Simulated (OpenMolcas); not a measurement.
# Au⁶⁺ among point charges: CASSCF and CASPT2 levels and susceptibility, part 2 of 2

How does a field of 4 point charges split the states of Au⁶⁺, and what χT follows?

OpenMolcas 26.06; ANO-RCC-VDZP, DKH2, active space 5 electrons in 5 orbitals (5d), orbitals: per spin and parity. Surroundings: 4 point charges of -1.5 e arranged as a square (D4h), 1.92 Å from the ion.

## (7) CASPT2: IPEA 0.25, imaginary shift 0.1 (closed shells correlated: 5s 5p)

File a.inp:

```
>>> COPY JOB001 $Project.JobIph
&CASPT2
Multistate=1 1
Frozen=14 16
IPEA=0.25
Imaginary=0.1
MaxIter=60
WThr=0.0 0.3 0.05
PrWF=0.5
NoMix
>>> COPY JOB002 $Project.JobIph
&CASPT2
Multistate=24 1 2 3 4 5 6 7 8 9 10 11 12 13 14 15 16 17 18 19 20 21 22
23 24
NoMult
Frozen=14 16
IPEA=0.25
Imaginary=0.1
MaxIter=60
WThr=0.0 0.3 0.05
PrWF=0.5
NoMix
>>> COPY JOB003 $Project.JobIph
&CASPT2
Multistate=75 1 2 3 4 5 6 7 8 9 10 11 12 13 14 15 16 17 18 19 20 21 22
23 24 25 26 27 28 29 30 31 32 33 34 35 36 37 38 39 40 41 42 43 44 45 46
47 48 49 50 51 52 53 54 55 56 57 58 59 60 61 62 63 64 65 66 67 68 69 70
71 72 73 74 75
NoMult
Frozen=14 16
IPEA=0.25
Imaginary=0.1
MaxIter=60
WThr=0.0 0.3 0.05
PrWF=0.5
NoMix
```

What it wrote:

```text
Orbital specifications:
      -----------------------

      Symmetry species                           1   2
                                                ag  au
      Frozen orbitals                           14  16
      Inactive orbitals                          1   3
      Active orbitals                            5   0
      Secondary orbitals                         7  13
      Deleted orbitals                           0   0
      Number of basis functions                 27  32
Type of calculation                        SS-CASPT2
      Fock operator                              state-specific
      IPEA shift                                 0.25
      Real shift                                 0.00
      Imaginary shift                            0.10
      The input orbitals will be transformed to quasi-canonical
Reference energy:      -18994.8721854787
      E2 (Non-variational):      -0.1465851097
      Shift correction:          -0.0000510480
      E2 (Variational):          -0.1466361577
      Total energy:          -18995.0188216363
      Residual norm:              0.0000006644
      Reference weight:           0.97402
      Contributions to the CASPT2 correlation energy
      Active & Virtual Only:         -0.0315605051
      One Inactive Excited:          -0.0778137934
      Two Inactive Excited:          -0.0372108112
::    CASPT2 Root  1     Total energy: -18995.01882164
Orbital specifications:
      -----------------------

      Symmetry species                           1   2
                                                ag  au
      Frozen orbitals                           14  16
      Inactive orbitals                          1   3
      Active orbitals                            5   0
      Secondary orbitals                         7  13
      Deleted orbitals                           0   0
      Number of basis functions                 27  32
Type of calculation                        SS-CASPT2
      Fock operator                              state-specific
      IPEA shift                                 0.25
      Real shift                                 0.00
      Imaginary shift                            0.10
      The input orbitals will be transformed to quasi-canonical
Reference energy:      -18994.7570415323
      E2 (Non-variational):      -0.1544697342
      Shift correction:          -0.0000558797
      E2 (Variational):          -0.1545256139
      Total energy:          -18994.9115671462
      Residual norm:              0.0000002622
      Reference weight:           0.97256
      Contributions to the CASPT2 correlation energy
      Active & Virtual Only:         -0.0353796631
      One Inactive Excited:          -0.0795177988
      Two Inactive Excited:          -0.0395722723
Reference energy:      -18994.7570415323
      E2 (Non-variational):      -0.1544697385
      Shift correction:          -0.0000558797
      E2 (Variational):          -0.1545256182
      Total energy:          -18994.9115671505
      Residual norm:              0.0000002622
      Reference weight:           0.97256
      Contributions to the CASPT2 correlation energy
      Active & Virtual Only:         -0.0353796702
      One Inactive Excited:          -0.0795177987
      Two Inactive Excited:          -0.0395722697
::    CASPT2 Root  1     Total energy: -18994.91156715
::    CASPT2 Root  2     Total energy: -18994.91156715
::    CASPT2 Root  3     Total energy: -18994.91197646
::    CASPT2 Root  4     Total energy: -18994.89565524
::    CASPT2 Root  5     Total energy: -18994.89177781
::    CASPT2 Root  6     Total energy: -18994.89285683
::    CASPT2 Root  7     Total energy: -18994.89285684
::    CASPT2 Root  8     Total energy: -18994.88023282
::    CASPT2 Root  9     Total energy: -18994.87987923
::    CASPT2 Root 10     Total energy: -18994.88019846
::    CASPT2 Root 11     Total energy: -18994.88019846
::    CASPT2 Root 12     Total energy: -18994.86622734
::    CASPT2 Root 13     Total energy: -18994.86361793
::    CASPT2 Root 14     Total energy: -18994.85467075
::    CASPT2 Root 15     Total energy: -18994.84716917
::    CASPT2 Root 16     Total energy: -18994.83588132
::    CASPT2 Root 17     Total energy: -18994.83588132
::    CASPT2 Root 18     Total energy: -18994.79143997
::    CASPT2 Root 19     Total energy: -18994.77483095
::    CASPT2 Root 20     Total energy: -18994.77483095
::    CASPT2 Root 21     Total energy: -18994.76144124
::    CASPT2 Root 22     Total energy: -18994.75502943
::    CASPT2 Root 23     Total energy: -18994.75502943
::    CASPT2 Root 24     Total energy: -18994.73934520
Orbital specifications:
      -----------------------

      Symmetry species                           1   2
                                                ag  au
      Frozen orbitals                           14  16
      Inactive orbitals                          1   3
      Active orbitals                            5   0
      Secondary orbitals                         7  13
      Deleted orbitals                           0   0
      Number of basis functions                 27  32
Type of calculation                        SS-CASPT2
      Fock operator                              state-specific
      IPEA shift                                 0.25
      Real shift                                 0.00
      Imaginary shift                            0.10
      The input orbitals will be transformed to quasi-canonical
Reference energy:      -18994.6877528584
      E2 (Non-variational):      -0.1541833043
      Shift correction:          -0.0000545972
      E2 (Variational):          -0.1542379014
      Total energy:          -18994.8419907598
      Residual norm:              0.0000001565
      Reference weight:           0.97269
      Contributions to the CASPT2 correlation energy
      Active & Virtual Only:         -0.0332253379
      One Inactive Excited:          -0.0853643063
      Two Inactive Excited:          -0.0355936600
Reference energy:      -18994.6867960218
      E2 (Non-variational):      -0.1550098456
      Shift correction:          -0.0000562195
      E2 (Variational):          -0.1550660650
      Total energy:          -18994.8418620869
      Residual norm:              0.0000001648
      Reference weight:           0.97236
      Contributions to the CASPT2 correlation energy
      Active & Virtual Only:         -0.0334437904
      One Inactive Excited:          -0.0861723249
      Two Inactive Excited:          -0.0353937303
::    CASPT2 Root  1     Total energy: -18994.84199076
::    CASPT2 Root  2     Total energy: -18994.84186209
::    CASPT2 Root  3     Total energy: -18994.84186209
::    CASPT2 Root  4     Total energy: -18994.84127045
::    CASPT2 Root  5     Total energy: -18994.83744926
::    CASPT2 Root  6     Total energy: -18994.83370865
::    CASPT2 Root  7     Total energy: -18994.83370865
::    CASPT2 Root  8     Total energy: -18994.83152709
::    CASPT2 Root  9     Total energy: -18994.83224523
::    CASPT2 Root 10     Total energy: -18994.82830115
::    CASPT2 Root 11     Total energy: -18994.82550603
::    CASPT2 Root 12     Total energy: -18994.82550603
::    CASPT2 Root 13     Total energy: -18994.82258660
::    CASPT2 Root 14     Total energy: -18994.82850632
::    CASPT2 Root 15     Total energy: -18994.82850632
::    CASPT2 Root 16     Total energy: -18994.82056616
::    CASPT2 Root 17     Total energy: -18994.82164581
::    CASPT2 Root 18     Total energy: -18994.82164582
::    CASPT2 Root 19     Total energy: -18994.82061837
::    CASPT2 Root 20     Total energy: -18994.81842365
::    CASPT2 Root 21     Total energy: -18994.81701538
::    CASPT2 Root 22     Total energy: -18994.80899663
::    CASPT2 Root 23     Total energy: -18994.80899663
::    CASPT2 Root 24     Total energy: -18994.80640969
::    CASPT2 Root 25     Total energy: -18994.80708248
::    CASPT2 Root 26     Total energy: -18994.80857611
::    CASPT2 Root 27     Total energy: -18994.80241778
::    CASPT2 Root 28     Total energy: -18994.80071180
::    CASPT2 Root 29     Total energy: -18994.80071181
::    CASPT2 Root 30     Total energy: -18994.79739828
```

Time for this run: 13 s (1 thread, shared host).

SS-CASPT2: lowest energy less the reference's lowest, -0.1466 hartree; reference weights 0.967 to 0.974.

Spin-free states, with their symmetry labels:

```csv
state,degeneracy,E (cm-1),free-ion L (%)
6A1,1,0,S (100)
4B1,1,23450,G (59)
4E,2,23540,G (62)
4B2,1,27032,G (77)
4E,2,27646,G (52)
4A2,1,27883,G (77)
4A1,1,30417,G (100)
4E,2,30424,G (67)
4A1,1,30494,G (100)
4B1,1,33491,D (63)
4B2,1,34063,D (75)
4A1,1,36027,D (100)
4A2,1,37673,P (77)
2B2,1,38810,I (67)
2E,2,38838,I (67)
2A1,1,38968,I (69)
2A2,1,39807,I (64)
4E,2,40151,P (53)
2E,2,40628,I (76)
2A1,1,40949,I (67)
2B1,1,41106,I (80)
2E,2,41769,F (51)
2B2,1,41814,I (58)
2E,2,42428,I (75)
```

With spin-orbit coupling:

| E (cm-1) | Degeneracy | Label | 2S+1 | g |
| --- | --- | --- | --- | --- |
| 0 | 2 | E1/2 | 6 | 1.83 5.51 5.51 |
| 560 | 2 | E3/2 | 6 | 1.12 1.12 5.30 |
| 1470 | 2 | E3/2 | 6 | 1.15 1.15 9.23 |
| 15340 | 2 | E1/2 | 4 | 0.78 3.59 3.59 |
| 17410 | 2 | E3/2 | 4 | 1.35 1.35 1.91 |
| 20740 | 2 | E1/2 | 4 | 1.60 3.79 3.79 |
| 22940 | 2 | E3/2 | 4 | 0.81 4.26 4.26 |
| 24020 | 2 | E3/2 | 4 | 2.07 2.07 2.60 |
| 25200 | 2 | E3/2 | 4 | 2.21 3.16 3.16 |
| 25750 | 2 | E1/2 | 4 | 0.71 0.71 6.12 |
| 27620 | 2 | E1/2 | 4 | 0.02 0.95 0.95 |
| 28740 | 2 | E3/2 | 4 | 0.25 0.25 3.68 |
| 28900 | 2 | E1/2 | 4 | 0.69 0.69 9.96 |
| 29100 | 2 | E3/2 | 4 | 1.56 1.56 5.24 |
| 30110 | 2 | E1/2 | 4 | 0.14 1.62 1.62 |
| 30180 | 2 | E3/2 | 4 | 1.37 1.37 4.21 |
| 30920 | 2 | E1/2 | 4 | 1.32 1.32 4.34 |
| 31010 | 2 | E1/2 | 4 | 0.61 3.50 3.50 |
| 32160 | 2 | E1/2 | 4 | 0.05 3.56 3.56 |
| 32590 | 2 | E3/2 | 4 | 0.42 0.42 9.38 |
| 33340 | 2 | E3/2 | 4 | 0.62 0.62 5.11 |
| 33590 | 2 | E1/2 | 4 | 1.80 1.80 4.55 |
| 34340 | 2 | E3/2 | 4 | 1.68 1.68 6.79 |
| 35210 | 2 | E3/2 | 4 | 1.56 1.56 2.17 |

Powder χT (cm³ K/mol): 2.01 at 2 K, 2.02 at 5 K, 2.04 at 10 K, 2.08 at 20 K, 2.21 at 50 K, 2.42 at 100 K, 2.62 at 150 K, 2.79 at 200 K, 2.94 at 250 K, 3.06 at 300 K.

## (8) The methods side by side

A. CASSCF
B. SS-CASPT2, IPEA 0.25, imaginary shift 0.1 (closed shells correlated: 5s 5p)

```csv
method,ground state,first gap with spin-orbit (cm-1),χT at 300 K
A,6A1,504.3,3.22
B,6A1,561.2,3.06
```

## (9) Summary of results

What follows sums up all 2 parts.

```
                 quantity                                                                        value
                   method  SS-CASPT2, IPEA 0.25, imaginary shift 0.1 (closed shells correlated: 5s 5p)
   spin-free ground state                                              6A1, 1-fold in its orbital part
             lowest level                                            2-fold E1/2, g = 1.83, 5.51, 5.51
               next level                                                                   561.2 cm⁻¹
              χT at 300 K                                                               3.06 cm³ K/mol
effective moment at 300 K                                                                      4.95 μB
```

Cost by method:

```csv
method,time of its own steps,time with the reference
A. CASSCF,49 s,49 s
"B. SS-CASPT2, IPEA 0.25, imaginary shift 0.1, +5s 5p",13 s,61 s
```

Times are of one thread on a shared host.

The spin-free ground state (6A1) comes to 100 % from free-ion S terms and keeps the highest spin of the shell. χT at 300 K is 3.06, against 4.39 cm³ K/mol for the spin alone, so spin-orbit coupling lowers it. An active space of the d shell alone favours high spin; real ions in strong fields can be low spin. The field of point charges can differ much from that of real complexes. With metal d orbitals alone active, the gaps between spin states are rough; where two lie within a few thousand cm-1, their order is open. Point charges carry no covalency, so the field is a model and not that of real ligands.

Of two timed runs behind this, the shorter needed 13 s of wall time and the longer 49 s, on one thread (processor not recorded). Launch command: `OMP_NUM_THREADS=1 MOLCAS_MEM=1689 MOLCAS_PROJECT=a pymolcas a.inp > a.log`.
